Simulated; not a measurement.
# C₂H₆BF₃O: one molecule under many settings

How do the results and run time of C₂H₆BF₃O respond when the settings are drawn wide?

Program: an electronic-structure code, Gaussian basis. Level of theory: the settings change from run to run. These are calculated values, not measurements.

### Step 1. The geometry

The structure was relaxed beforehand with PBE0-D4 in a triple-zeta def2 set.

SMILES `C[O+](C)[B-](F)(F)F`, 13 atoms, charge 0, spin multiplicity 1.

Atoms are counted from 1 here; the program's logs count them from 0.

Bond lengths: C1–O2 1.431 Å, C1–H8 1.092 Å, C1–H9 1.086 Å, C1–H10 1.090 Å, O2–C3 1.431 Å, O2–B4 1.683 Å, C3–H11 1.090 Å, C3–H12 1.092 Å, C3–H13 1.086 Å, B4–F5 1.354 Å, B4–F6 1.361 Å, B4–F7 1.354 Å. Angles: O2–C1–H8 109.9°, O2–C1–H9 106.9°, O2–C1–H10 108.4°, H8–C1–H9 110.4°, H8–C1–H10 110.6°, H9–C1–H10 110.5°, C1–O2–C3 112.8°, C1–O2–B4 114.5°, C3–O2–B4 114.5°, O2–C3–H11 108.4°, O2–C3–H12 109.9°, O2–C3–H13 106.9°, H11–C3–H12 110.6°, H11–C3–H13 110.5°, H12–C3–H13 110.4°, O2–B4–F5 102.5°, O2–B4–F6 103.4°, O2–B4–F7 102.5° and more.

### Step 2. RPBE/STO-3G

Options: coordinates scaled by 1.25.

The input, in.yaml:

```yaml
crystal:
  periodic: [false, false, false]
  atoms:
    - {symbol: C, position_ang: [1.030924, 0.755253, 1.224998]}
    - {symbol: O, position_ang: [0.449062, -0.118189, -0.223302]}
    - {symbol: C, position_ang: [-0.152926, -1.759656, 0.153814]}
    - {symbol: B, position_ang: [-0.815972, 1.008476, -1.469734]}
    - {symbol: F, position_ang: [0.101884, 2.399185, -1.764092]}
    - {symbol: F, position_ang: [-2.199196, 1.252593, -0.509529]}
    - {symbol: F, position_ang: [-1.039863, -0.021454, -2.793478]}
    - {symbol: H, position_ang: [0.007144, 0.917292, 2.113720]}
    - {symbol: H, position_ang: [1.484734, 1.962163, 0.800971]}
    - {symbol: H, position_ang: [2.043061, 0.033803, 1.784162]}
    - {symbol: H, position_ang: [0.863310, -2.470793, 0.718723]}
    - {symbol: H, position_ang: [-1.217107, -1.681120, 1.005619]}
    - {symbol: H, position_ang: [-0.529557, -2.320928, -1.023249]}
basis:
  gaussian: {orbitals: STO-3G}
hamiltonian: {xc: {name: RPBE}}
output: {forces: true}
```

Started as:

```
$ dft run in.yaml --threads 4 --pin off --events-out ev --progress --plain --max-ram 11315MiB
```

Output:

```text
Functional definition: RPBE
  name "RPBE"
  cite "Hammer, Hansen & Nørskov, Phys. Rev. B 59, 7413 (1999) doi:10.1103/PhysRevB.59.7413"
  cite "Perdew, Burke & Ernzerhof, Phys. Rev. Lett. 77, 3865 (1996) doi:10.1103/PhysRevLett.77.3865"
  parameter kappa = 0.804
  parameter beta = 0.06672455060314922
  exchange = rpbe_x(kappa = kappa, mu = beta*pi^2/3)
  correlation = pbe_c(beta = beta)
581 factors; integrals over basis functions are off by at most 4.2e-5 eV
mean field evaluation 1: about -12856.3398 eV, gradient 2.5e1 eV
mean field evaluation 2: about -12633.6859 eV, gradient 2.1e2 eV
mean field evaluation 4: about -12858.3835 eV, gradient 9.7e0 eV
mean field evaluation 8: about -12858.7175 eV, gradient 4.6e-1 eV
mean field evaluation 16: about -12858.3512 eV, gradient 2.3e-4 eV
mean field -12858.35124909 eV, -472.5356927007 hartree, gradient 7.7e-5 eV, S^2 0.000000; 0 other end points of the search recorded, 0 dependent functions left out
the calculation of the forces begins
reference -12858.35127379 eV, -472.5356936083 hartree; 29, 29 occupied and 12, 12 virtual orbitals, 581 factors
Total energy: -12858.35127379 eV, -472.5356936083 hartree
Atom 0 at     1.030924     0.755253     1.224998 Å, force    -0.211477    -0.183262     0.453719 eV/Å
Atom 1 at     0.449062    -0.118189    -0.223302 Å, force    -0.437454    -0.934047     2.677300 eV/Å
Atom 2 at    -0.152926    -1.759656     0.153814 Å, force    -0.151035    -0.055609     0.508721 eV/Å
Atom 3 at    -0.815972     1.008476    -1.469734 Å, force    -2.275194     1.827463    -1.774582 eV/Å
Atom 4 at     0.101884     2.399185    -1.764092 Å, force    -3.573369    -5.783481     1.335289 eV/Å
Atom 5 at    -2.199196     1.252593    -0.509529 Å, force     5.682024    -1.070311    -3.785515 eV/Å
Atom 6 at    -1.039863    -0.021454    -2.793478 Å, force     1.065762     4.052001     5.517769 eV/Å
Atom 7 at     0.007144     0.917292     2.113720 Å, force     3.702748    -0.620620    -3.248783 eV/Å
Atom 8 at     1.484734     1.962163     0.800971 Å, force    -1.755032    -4.533182     1.322689 eV/Å
Atom 9 at     2.043061     0.033803     1.784162 Å, force    -3.720230     2.566949    -2.099099 eV/Å
Atom 10 at     0.863310    -2.470793     0.718723 Å, force    -3.665951     2.676443    -2.057484 eV/Å
Atom 11 at    -1.217107    -1.681120     1.005619 Å, force     3.881896    -0.248317    -3.085353 eV/Å
Atom 12 at    -0.529557    -2.320928    -1.023249 Å, force     1.457313     2.305972     4.235330 eV/Å
Dipole moment:     0.356051    -0.461654     0.690157 e Å
```

Wall time 0.75 s (4 threads of Arm Neoverse V1, shared host).

Largest force 6.928 eV/Å, dipole 4.34 D.

### Step 3. wPBEh/def2-mTZVPP

This run has density fitting with cc-pVTZ-jkfit, a grid of angular degree 11, high accuracy, the search for lower states set to off.

The input, in.yaml:

```yaml
crystal:
  periodic: [false, false, false]
  atoms:
    - {symbol: C, position_ang: [0.824739, 0.604203, 0.979999]}
    - {symbol: O, position_ang: [0.359250, -0.094551, -0.178641]}
    - {symbol: C, position_ang: [-0.122341, -1.407725, 0.123051]}
    - {symbol: B, position_ang: [-0.652778, 0.806781, -1.175787]}
    - {symbol: F, position_ang: [0.081507, 1.919348, -1.411273]}
    - {symbol: F, position_ang: [-1.759357, 1.002074, -0.407623]}
    - {symbol: F, position_ang: [-0.831891, -0.017163, -2.234783]}
    - {symbol: H, position_ang: [0.005715, 0.733833, 1.690976]}
    - {symbol: H, position_ang: [1.187788, 1.569731, 0.640776]}
    - {symbol: H, position_ang: [1.634449, 0.027043, 1.427330]}
    - {symbol: H, position_ang: [0.690648, -1.976634, 0.574978]}
    - {symbol: H, position_ang: [-0.973686, -1.344896, 0.804496]}
    - {symbol: H, position_ang: [-0.423646, -1.856742, -0.818599]}
basis:
  gaussian: {orbitals: def2-mTZVPP, fitting: {mean_field: cc-pVTZ-jkfit}, final_grid: {core_spheres: 5, valence_spheres: 4, degree: 11}}
hamiltonian: {xc: {name: wPBEh}}
accuracy: high
scf: {lower_state_search: off}
output: {forces: true}
```

The command is unchanged.

Output:

```text
Functional definition: wPBEh
  name "wPBEh"
  cite "Heyd, Scuseria & Ernzerhof, J. Chem. Phys. 118, 8207 (2003) doi:10.1063/1.1564060"
  cite "Krukau, Vydrov, Izmaylov & Scuseria, J. Chem. Phys. 125, 224106 (2006) doi:10.1063/1.2404663"
  cite "Heyd & Scuseria, J. Chem. Phys. 120, 7274 (2004) doi:10.1063/1.1668634"
  cite "Ernzerhof & Perdew, J. Chem. Phys. 109, 3313 (1998) doi:10.1063/1.476928"
  cite "Perdew, Burke & Ernzerhof, Phys. Rev. Lett. 77, 3865 (1996) doi:10.1103/PhysRevLett.77.3865"
  parent pbe
  parameter a = 0.25
  parameter omega = 0.11/bohr
  exchange = wpbe_x - a*pbe_x_sr(omega) + a*exact_x_sr(omega)
  correlation = pbe_c
these checks for a lower state are left out or cut short: stability, starts, cluster_reference, orbital_swaps, neighbouring_geometries, increment
733 factors; integrals over basis functions are off by at most 1.9e-1 eV
733 factors; integrals over basis functions are off by at most 2.7e-10 eV
mean field evaluation 1: about -13037.4654 eV, gradient 6.2e1 eV
mean field evaluation 2: about -13034.5921 eV, gradient 7.8e1 eV
mean field evaluation 4: about -13043.7126 eV, gradient 2.4e0 eV
mean field evaluation 8: about -13043.8034 eV, gradient 7.4e-2 eV
mean field evaluation 16: about -13043.8034 eV, gradient 3.1e-5 eV
mean field -13043.80344064 eV, -479.3509350361 hartree, gradient 7.6e-8 eV, S^2 0.000000; 0 other end points of the search recorded, 0 dependent functions left out
the calculation of the forces begins
reference -13043.80344422 eV, -479.3509351675 hartree; 29, 29 occupied and 154, 154 virtual orbitals, 733 factors
Total energy: -13043.80344422 eV, -479.3509351675 hartree
Atom 0 at     0.824739     0.604203     0.979999 Å, force    -0.105059    -0.008094     0.040926 eV/Å
Atom 1 at     0.359250    -0.094551    -0.178641 Å, force     0.002031     0.029123    -0.070346 eV/Å
Atom 2 at    -0.122341    -1.407725     0.123051 Å, force    -0.077583     0.049344     0.064182 eV/Å
Atom 3 at    -0.652778     0.806781    -1.175787 Å, force     0.058909     0.037197    -0.151426 eV/Å
Atom 4 at     0.081507     1.919348    -1.411273 Å, force     0.004613     0.012142     0.073799 eV/Å
Atom 5 at    -1.759357     1.002074    -0.407623 Å, force    -0.003151    -0.029152     0.069119 eV/Å
Atom 6 at    -0.831891    -0.017163    -2.234783 Å, force    -0.025476    -0.053291     0.045887 eV/Å
Atom 7 at     0.005715     0.733833     1.690976 Å, force     0.008670    -0.008780     0.012446 eV/Å
Atom 8 at     1.187788     1.569731     0.640776 Å, force     0.053432     0.025725    -0.059791 eV/Å
Atom 9 at     1.634449     0.027043     1.427330 Å, force     0.038932     0.024048     0.035972 eV/Å
Atom 10 at     0.690648    -1.976634     0.574978 Å, force     0.000256    -0.059375     0.000491 eV/Å
Atom 11 at    -0.973686    -1.344896     0.804496 Å, force     0.008988    -0.009487     0.013525 eV/Å
Atom 12 at    -0.423646    -1.856742    -0.818599 Å, force     0.035438    -0.009400    -0.074784 eV/Å
Dipole moment:     0.481771    -0.590651     0.853915 e Å
Checks for a lower state left out: stability, starts, cluster_reference, orbital_swaps, neighbouring_geometries, increment
```

It took 1.9 s on 4 threads of Arm Neoverse V1, shared host.

Largest force 0.167 eV/Å, dipole 5.50 D.

### Step 4. LC-wPBE/def2-mTZVPP

Options: atoms shaken by 0.03 Å, finite nuclei, high accuracy, the search for lower states set to full.

The input, in.yaml:

```yaml
crystal:
  periodic: [false, false, false]
  atoms:
    - {symbol: C, position_ang: [0.802917, 0.642632, 1.012708]}
    - {symbol: O, position_ang: [0.369932, -0.138119, -0.237071]}
    - {symbol: C, position_ang: [-0.158877, -1.445885, 0.172902]}
    - {symbol: B, position_ang: [-0.643362, 0.796224, -1.149814]}
    - {symbol: F, position_ang: [0.100096, 1.907691, -1.361051]}
    - {symbol: F, position_ang: [-1.783950, 0.959193, -0.403592]}
    - {symbol: F, position_ang: [-0.821830, 0.034401, -2.289830]}
    - {symbol: H, position_ang: [-0.001567, 0.755646, 1.691186]}
    - {symbol: H, position_ang: [1.187378, 1.564737, 0.639920]}
    - {symbol: H, position_ang: [1.603949, 0.036174, 1.442620]}
    - {symbol: H, position_ang: [0.632431, -1.968943, 0.531187]}
    - {symbol: H, position_ang: [-0.989572, -1.307446, 0.837057]}
    - {symbol: H, position_ang: [-0.412748, -1.835716, -0.847940]}
basis:
  gaussian: {orbitals: def2-mTZVPP, nuclear_model: gaussian}
hamiltonian: {xc: {name: LC-wPBE}}
accuracy: high
scf: {lower_state_search: full}
output: {forces: true}
```

The command is unchanged.

Output:

```text
Functional definition: LC-wPBE
  name "LC-wPBE"
  cite "Vydrov & Scuseria, J. Chem. Phys. 125, 234109 (2006) doi:10.1063/1.2409292"
  cite "Heyd & Scuseria, J. Chem. Phys. 120, 7274 (2004) doi:10.1063/1.1668634"
  cite "Ernzerhof & Perdew, J. Chem. Phys. 109, 3313 (1998) doi:10.1063/1.476928"
  cite "Perdew, Burke & Ernzerhof, Phys. Rev. Lett. 77, 3865 (1996) doi:10.1103/PhysRevLett.77.3865"
  parent pbe
  parameter omega = 0.4/bohr
  exchange = pbe_x_sr(omega) + exact_x_lr(omega)
  correlation = pbe_c
3987 factors; integrals over basis functions are off by at most 2.1e-8 eV
793 factors; integrals over basis functions are off by at most 2.5e-9 eV
mean field evaluation 1: about -13043.5144 eV, gradient 5.7e1 eV
mean field evaluation 2: about -13043.5125 eV, gradient 5.7e1 eV
mean field evaluation 4: about -13048.2397 eV, gradient 3.0e0 eV
mean field evaluation 8: about -13048.2633 eV, gradient 1.7e-1 eV
mean field evaluation 16: about -13048.2634 eV, gradient 6.7e-5 eV
mean field -13048.26338900 eV, -479.5148351151 hartree, gradient 6.6e-8 eV, S^2 0.000000; 0 other end points of the search recorded, 0 dependent functions left out
the calculation of the forces begins
reference -13048.26338900 eV, -479.5148351152 hartree; 29, 29 occupied and 154, 154 virtual orbitals, 3987 factors
Total energy: -13048.26338900 eV, -479.5148351152 hartree
Atom 0 at     0.802917     0.642632     1.012708 Å, force     0.826948    -1.997488    -2.151890 eV/Å
Atom 1 at     0.369932    -0.138119    -0.237071 Å, force    -0.014435     1.124643     2.755085 eV/Å
Atom 2 at    -0.158877    -1.445885     0.172902 Å, force    -1.460713     2.212953    -3.946519 eV/Å
Atom 3 at    -0.643362     0.796224    -1.149814 Å, force    -0.081392    -0.799592    -0.719701 eV/Å
Atom 4 at     0.100096     1.907691    -1.361051 Å, force    -0.010908     0.385544     0.117945 eV/Å
Atom 5 at    -1.783950     0.959193    -0.403592 Å, force     0.319871     0.004484    -0.017819 eV/Å
Atom 6 at    -0.821830     0.034401    -2.289830 Å, force    -0.046272     0.173272     0.552585 eV/Å
Atom 7 at    -0.001567     0.755646     1.691186 Å, force    -1.057047     0.117856     0.478852 eV/Å
Atom 8 at     1.187378     1.564737     0.639920 Å, force     0.140653     0.664211    -0.159926 eV/Å
Atom 9 at     1.603949     0.036174     1.442620 Å, force    -0.098576     0.139480     0.027844 eV/Å
Atom 10 at     0.632431    -1.968943     0.531187 Å, force     2.299641    -1.708460     1.492124 eV/Å
Atom 11 at    -0.989572    -1.307446     0.837057 Å, force    -0.472481    -0.140026     0.290239 eV/Å
Atom 12 at    -0.412748    -1.835716    -0.847940 Å, force    -0.345288    -0.176877     1.281181 eV/Å
Dipole moment:     0.515471    -0.595389     0.998269 e Å
```

Wall time 13 s (4 threads of Arm Neoverse V1, shared host); peak memory 1.2 GiB.

Largest force 4.755 eV/Å, dipole 6.11 D.

### Step 5. PBE-QIDH/def2-SVPD

Set apart from the defaults: density fitting with def2-universal-jkfit, a grid of angular degree 11, the search for lower states set to off.

The input, in.yaml:

```yaml
crystal:
  periodic: [false, false, false]
  atoms:
    - {symbol: C, position_ang: [0.824739, 0.604203, 0.979999]}
    - {symbol: O, position_ang: [0.359250, -0.094551, -0.178641]}
    - {symbol: C, position_ang: [-0.122341, -1.407725, 0.123051]}
    - {symbol: B, position_ang: [-0.652778, 0.806781, -1.175787]}
    - {symbol: F, position_ang: [0.081507, 1.919348, -1.411273]}
    - {symbol: F, position_ang: [-1.759357, 1.002074, -0.407623]}
    - {symbol: F, position_ang: [-0.831891, -0.017163, -2.234783]}
    - {symbol: H, position_ang: [0.005715, 0.733833, 1.690976]}
    - {symbol: H, position_ang: [1.187788, 1.569731, 0.640776]}
    - {symbol: H, position_ang: [1.634449, 0.027043, 1.427330]}
    - {symbol: H, position_ang: [0.690648, -1.976634, 0.574978]}
    - {symbol: H, position_ang: [-0.973686, -1.344896, 0.804496]}
    - {symbol: H, position_ang: [-0.423646, -1.856742, -0.818599]}
basis:
  gaussian: {orbitals: def2-SVPD, fitting: {mean_field: def2-universal-jkfit}, final_grid: {core_spheres: 5, valence_spheres: 4, degree: 11}}
hamiltonian: {xc: {name: PBE-QIDH}}
scf: {lower_state_search: off}
```

Launched as before.

Output:

```text
Functional definition: PBE-QIDH
  name "PBE-QIDH"
  cite "Brémond, Sancho-García, Pérez-Jiménez & Adamo, J. Chem. Phys. 141, 031101 (2014) doi:10.1063/1.4890314"
  cite "Perdew, Burke & Ernzerhof, Phys. Rev. Lett. 77, 3865 (1996) doi:10.1103/PhysRevLett.77.3865"
  parameter a = 3^(-1/3)
  parameter c = 1/3
  exchange = (1 - a)*pbe_x + a*exact_x
  correlation = (1 - c)*pbe_c + c*(mp2_os + mp2_ss)
these checks for a lower state are left out or cut short: stability, starts, cluster_reference, orbital_swaps, neighbouring_geometries, increment
641 factors; integrals over basis functions are off by at most 2.3e-1 eV
mean field evaluation 1: about -13008.6406 eV, gradient 4.4e1 eV
mean field evaluation 2: about -13008.6722 eV, gradient 4.4e1 eV
mean field evaluation 4: about -13012.0534 eV, gradient 2.8e0 eV
mean field evaluation 8: about -13012.0701 eV, gradient 7.0e-2 eV
mean field evaluation 16: about -13012.0701 eV, gradient 1.0e-5 eV
mean field -13012.07010294 eV, -478.1847563853 hartree, gradient 3.0e-6 eV, S^2 0.000000; 0 other end points of the search recorded, 0 dependent functions left out
7 core orbitals not correlated: weight in the atoms' cores, before any rotation towards them, 1.000 or more for the frozen orbitals, at most 0.000 for the correlated occupied ones
reference -13012.07011972 eV, -478.1847570017 hartree; 22, 22 occupied and 171, 171 virtual orbitals, 641 factors
second order -35.68861162 eV of doubles, -0.00000000 eV of singles
Total energy: -13023.96632359 eV, -478.6219344304 hartree
Checks for a lower state left out: stability, starts, cluster_reference, orbital_swaps, neighbouring_geometries, increment
```

It took 1.2 s on 4 threads of Arm Neoverse V1, shared host.

### Step 6. SPW92/6-31++G**

in.yaml: that of step 5 with these lines changed.

```diff
@@ -17,4 +17,4 @@
 basis:
-  gaussian: {orbitals: def2-SVPD, fitting: {mean_field: def2-universal-jkfit}, final_grid: {core_spheres: 5, valence_spheres: 4, degree: 11}}
-hamiltonian: {xc: {name: PBE-QIDH}}
-scf: {lower_state_search: off}
+  gaussian: {orbitals: "6-31++G**"}
+hamiltonian: {xc: {name: SPW92}}
+output: {forces: true}
```

Launched as before.

Output:

```text
Functional definition: SPW92
  name "SPW92"
  cite "Dirac, Proc. Camb. Phil. Soc. 26, 376 (1930) doi:10.1017/S0305004100016108"
  cite "Slater, Phys. Rev. 81, 385 (1951) doi:10.1103/PhysRev.81.385"
  cite "Perdew & Wang, Phys. Rev. B 45, 13244 (1992) doi:10.1103/PhysRevB.45.13244"
  exchange = slater_x
  correlation = pw_c
1553 factors; their error is unknown
mean field evaluation 1: about -12945.5193 eV, gradient 7.5e1 eV
mean field evaluation 2: about -12931.7316 eV, gradient 1.1e2 eV
mean field evaluation 4: about -12957.0878 eV, gradient 7.2e0 eV
mean field evaluation 8: about -12957.0872 eV, gradient 2.4e-1 eV
mean field evaluation 16: about -12957.0873 eV, gradient 9.7e-6 eV
mean field -12957.08725491 eV, -476.1641739888 hartree, gradient 9.7e-6 eV, S^2 0.000000; 0 other end points of the search recorded, 0 dependent functions left out
the calculation of the forces begins
reference -12957.08732445 eV, -476.1641765441 hartree; 29, 29 occupied and 140, 140 virtual orbitals, 1553 factors
Total energy: -12957.08732445 eV, -476.1641765441 hartree
Atom 0 at     0.824739     0.604203     0.979999 Å, force    -0.199964    -0.271143    -0.372525 eV/Å
Atom 1 at     0.359250    -0.094551    -0.178641 Å, force    -0.070221     0.101696    -0.161011 eV/Å
Atom 2 at    -0.122341    -1.407725     0.123051 Å, force     0.151518     0.475832    -0.054338 eV/Å
Atom 3 at    -0.652778     0.806781    -1.175787 Å, force     0.169321    -0.158237     0.184078 eV/Å
Atom 4 at     0.081507     1.919348    -1.411273 Å, force     0.150407     0.127363     0.056921 eV/Å
Atom 5 at    -1.759357     1.002074    -0.407623 Å, force    -0.113464    -0.011018     0.151627 eV/Å
Atom 6 at    -0.831891    -0.017163    -2.234783 Å, force     0.001119    -0.189790    -0.077987 eV/Å
Atom 7 at     0.005715     0.733833     1.690976 Å, force    -0.389357     0.059821     0.299396 eV/Å
Atom 8 at     1.187788     1.569731     0.640776 Å, force     0.142214     0.448415    -0.208215 eV/Å
Atom 9 at     1.634449     0.027043     1.427330 Å, force     0.342579    -0.248581     0.171924 eV/Å
Atom 10 at     0.690648    -1.976634     0.574978 Å, force     0.351917    -0.228343     0.180920 eV/Å
Atom 11 at    -0.973686    -1.344896     0.804496 Å, force    -0.392320     0.054040     0.296578 eV/Å
Atom 12 at    -0.423646    -1.856742    -0.818599 Å, force    -0.143751    -0.160056    -0.467367 eV/Å
Dipole moment:     0.484678    -0.591203     0.851998 e Å
```

Wall time 1.6 s (4 threads of Arm Neoverse V1, shared host).

Largest force 0.515 eV/Å, dipole 5.50 D.

### Step 7. wPBEh/def2-SVP

in.yaml: that of step 6 with these lines changed.

```diff
@@ -17,4 +17,3 @@
 basis:
-  gaussian: {orbitals: "6-31++G**"}
-hamiltonian: {xc: {name: SPW92}}
-output: {forces: true}
+  gaussian: {orbitals: def2-SVP}
+hamiltonian: {xc: {name: wPBEh}}
```

The command is unchanged.

Output:

```text
Functional definition: wPBEh
  name "wPBEh"
  cite "Heyd, Scuseria & Ernzerhof, J. Chem. Phys. 118, 8207 (2003) doi:10.1063/1.1564060"
  cite "Krukau, Vydrov, Izmaylov & Scuseria, J. Chem. Phys. 125, 224106 (2006) doi:10.1063/1.2404663"
  cite "Heyd & Scuseria, J. Chem. Phys. 120, 7274 (2004) doi:10.1063/1.1668634"
  cite "Ernzerhof & Perdew, J. Chem. Phys. 109, 3313 (1998) doi:10.1063/1.476928"
  cite "Perdew, Burke & Ernzerhof, Phys. Rev. Lett. 77, 3865 (1996) doi:10.1103/PhysRevLett.77.3865"
  parent pbe
  parameter a = 0.25
  parameter omega = 0.11/bohr
  exchange = wpbe_x - a*pbe_x_sr(omega) + a*exact_x_sr(omega)
  correlation = pbe_c
1405 factors; their error is unknown
105 factors; integrals over basis functions are off by at most 2.4e-7 eV
mean field evaluation 1: about -13023.5363 eV, gradient 5.3e1 eV
mean field evaluation 2: about -13022.2914 eV, gradient 6.1e1 eV
mean field evaluation 4: about -13028.5637 eV, gradient 1.4e0 eV
mean field evaluation 8: about -13028.5612 eV, gradient 3.1e-2 eV
mean field -13028.57418818 eV, -478.7912703308 hartree, gradient 5.9e-5 eV, S^2 0.000000; 0 other end points of the search recorded, 0 dependent functions left out
reference -13028.57422390 eV, -478.7912716436 hartree; 29, 29 occupied and 99, 99 virtual orbitals, 1405 factors
Total energy: -13028.57422390 eV, -478.7912716436 hartree
```

Run time: 1.6 s. Hardware: 4 threads of Arm Neoverse V1, shared host.

(Part 1 of 2 ends here.)
